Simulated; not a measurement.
# LiMg2 (P6_3/mmc): cell relaxations under several functionals in Python

A script is to give cell relaxations under several functionals; the system is LiMg2 (P6_3/mmc).

All numbers are computed with an electronic-structure code through its Python package. The levels of theory stand in the script.

## Step 1: The structure

The structure is hexagonal, space group P6_3/mmc (No. 194). The conventional cell has a = 3.159 Å, b = 3.159 Å, c = 14.971 Å, α = 90.00°, β = 90.00°, γ = 120.00°. Around Li (site symmetry -6m2) lie 6 Mg at 3.06 Å and 6 Li at 3.16 Å. Mg (site symmetry 3m) is surrounded by 3 Li at 3.06 Å and 9 Mg at 3.15 to 3.16 Å.

No structure file is read: the coordinates are typed or built in the script.

## Step 2: Script

File lattice.py:

```python
import warnings

import dft as az
import numpy as np
from pymatgen.core import Lattice, Structure
from pymatgen.io.ase import AseAtomsAdaptor

params = {
    'mesh': (9, 9, 2),
    'fmax': 0.03,
}

def edges_and_angles(cell):
    cell = np.asarray(cell)
    a, b, c = np.linalg.norm(cell, axis=1)
    cosines = cell[1] @ cell[2] / (b * c), cell[0] @ cell[2] / (a * c), cell[0] @ cell[1] / (a * b)
    return (a, b, c, *np.degrees(np.arccos(cosines)))

warnings.simplefilter('ignore', az.DeckWarning)

pmg_structure = Structure(
    Lattice([(3.159094, 0.0, 0.0), (-1.579547, 2.735855, 0.0), (0.0, 0.0, 14.970791)]),
    ['Li', 'Li', 'Mg', 'Mg', 'Mg', 'Mg'],
    [
        (1 / 3, 2 / 3, 0.25),
        (2 / 3, 1 / 3, 0.75),
        (2 / 3, 1 / 3, 0.41403),
        (2 / 3, 1 / 3, 0.08597),
        (1 / 3, 2 / 3, 0.91403),
        (1 / 3, 2 / 3, 0.58597),
    ],
)
limg2 = az.Crystal.from_ase(AseAtomsAdaptor.get_atoms(pmg_structure))

model = limg2.calculation()
model = model.kpoints(*params['mesh']).occupations(az.OccupationsMethod.FERMI_DIRAC)
model = model.relax(cell=True, force_tolerance=params['fmax'], max_steps=100)

levels = [('r2scan', 'none'), ('pbesol', 'none'), ('lda', 'none')]
print('level            a       b       c    alpha   beta  gamma  V/atom  steps')
for name, dispersion in levels:
    seen = []
    run = model.functional(name, dispersion=dispersion).session().plan()
    result = run.execute(on_event=lambda e: seen.append(e) if e['event'] == 'relax_step' else None)
    cell = result.lattice.cell_ang
    label = name if dispersion == 'none' else f'{name}+{dispersion}'
    print('{:13s} {:7.4f} {:7.4f} {:7.4f} {:6.2f} {:6.2f} {:6.2f}'.format(label, *edges_and_angles(cell)), f'{abs(np.linalg.det(cell)) / len(result.lattice.sites):7.3f} {len(seen):5d}')
```

## Step 3: The input behind the calls

The package turns the script's settings into the engine's input (first run):

```yaml
crystal:
  lattice:
    - [3.159094, 0.0, 0.0]
    - [-1.579547, 2.735855, 0.0]
    - [0.0, 0.0, 14.970791]
  atoms:
    - { symbol: Li, position: [0.3333333333333333, 0.6666666666666666, 0.25] }
    - { symbol: Li, position: [0.6666666666666666, 0.3333333333333333, 0.75] }
    - { symbol: Mg, position: [0.6666666666666666, 0.3333333333333333, 0.41403] }
    - { symbol: Mg, position: [0.6666666666666666, 0.3333333333333333, 0.08597] }
    - { symbol: Mg, position: [0.3333333333333333, 0.6666666666666666, 0.91403] }
    - { symbol: Mg, position: [0.3333333333333333, 0.6666666666666666, 0.58597] }
kpoints:
  mp_grid:
    grid: [9, 9, 2]
hamiltonian:
  xc: r2scan
  dispersion: none
scf:
  occupations:
    method: fermi_dirac
relax:
  f_tol: 0.03
  max_steps: 100
  cell: {}
```

## Step 4: The run

Run with:

```bash
> python lattice.py
```

The program printed:

```text
level            a       b       c    alpha   beta  gamma  V/atom  steps
r2scan         3.1291  3.1291 15.2743  90.00  90.00 120.00  21.587     4
pbesol         3.1196  3.1196 15.1791  90.00  90.00 120.00  21.322     4
lda            3.0745  3.0745 14.9208  90.00  90.00 120.00  20.358     5
```

It took 71 s on 1 thread of Arm Neoverse V1, shared host; peak memory 0.82 GiB.

## Step 5: What changed from run to run

The engine's inputs for the other runs:

Run 2, against run 1:

```diff
@@ -17 +17 @@
-  xc: r2scan
+  xc: pbesol
```

Run 3, against run 1:

```diff
@@ -17 +17 @@
-  xc: r2scan
+  xc: lda
```

## Step 6: Run by run

The 3 runs, in the order started:

```
run  functional  energy (eV/atom)  final volume (Å³/atom)  pressure (GPa)  SCF cycles in all  CPU time (s)
  1      r2scan        -1352.6776                   21.59           -0.02                 24            38
  2      pbesol        -1342.4002                   21.32            0.01                 21            15
  3         lda        -1334.9897                   20.36           -0.01                 25            17
```

Energies are free energies F = E - TS of the smeared occupations. Totals under unlike functionals or potentials can't be compared directly.

## Step 7: Path of the relaxation of run 1

The steps of the relaxation:

```csv
step,E - E(step 1) (eV/cell),largest force component (eV/Å),pressure (GPa),volume (Å³)
1,0.0000,0.1168,0.07,129.39
2,-0.0229,0.0219,-0.01,129.43
3,-0.0232,0.0031,-0.02,129.52
4,-0.0232,0.0030,-0.02,129.52
```

Step 1 is the start. Step 4 repeats the geometry before it on a plane-wave basis chosen anew for that cell, so its energy need not be comparable with the rows above.

|  | before | after | change |
| --- | --- | --- | --- |
| a (Å) | 3.159 | 3.129 | -0.9 % |
| b (Å) | 3.159 | 3.129 | -0.9 % |
| c (Å) | 14.971 | 15.274 | +2.0 % |
| volume (Å³/atom) | 21.56 | 21.59 | +0.1 % |
| shortest distance (Å) | 3.059 | 3.071 | +0.4 % |
| space group (0.01 Å) | P6_3/mmc | P6_3/mmc | same |

The run keeps the 24 symmetry operations of the start, so it could not have lowered the symmetry.

## Step 8: Path of the relaxation of run 3

The steps of the relaxation:

| step | E - E(step 1) (eV/cell) | largest force component (eV/Å) | pressure (GPa) | volume (Å³) |
| --- | --- | --- | --- | --- |
| 1 | 0.0000 | 0.1229 | -1.51 | 129.39 |
| 2 | -0.0565 | 0.0326 | -0.06 | 122.20 |
| 3 | -0.0582 | 0.0151 | 0.10 | 121.79 |
| 4 | -0.0584 | 0.0006 | -0.01 | 122.15 |
| 5 | -0.0583 | 0.0006 | -0.01 | 122.15 |

Step 1 is the start. Step 5 repeats the geometry before it on a plane-wave basis chosen anew for that cell, so its energy need not be comparable with the rows above.

|  | before | after | change |
| --- | --- | --- | --- |
| a (Å) | 3.159 | 3.075 | -2.7 % |
| b (Å) | 3.159 | 3.075 | -2.7 % |
| c (Å) | 14.971 | 14.921 | -0.3 % |
| volume (Å³/atom) | 21.56 | 20.36 | -5.6 % |
| shortest distance (Å) | 3.059 | 2.990 | -2.3 % |
| space group (0.01 Å) | P6_3/mmc | P6_3/mmc | same |

Forces and stress were held to the start's 24 operations: a distortion of lower symmetry was not tested.

## Step 9: Outcome

| quantity | value |
| --- | --- |
| runs compared | 3 |
| relaxed volume | 20.36 (lda) to 21.59 Å³/atom (r2scan) |

What this shows: From smallest to largest: LDA (20.36 Å³ an atom, -5.6 % against the start), PBEsol (21.32 Å³ an atom, -1.1 % against the start) and r2SCAN (21.59 Å³ an atom, +0.1 % against the start). The spread is 6.0 % in volume. In run 1, over 2 moves the cell grew by 0.1 % in volume, and the space group stayed P6_3/mmc. In run 3, the volume shrank by 5.6 % over 3 moves, and the space group stayed P6_3/mmc. The mesh is modest for a metal, so energies can be off by several to tens of meV an atom and pressures by half a GPa or more; differences at equal mesh fare better. This cell is a computed structure, which may not be the phase found in nature.
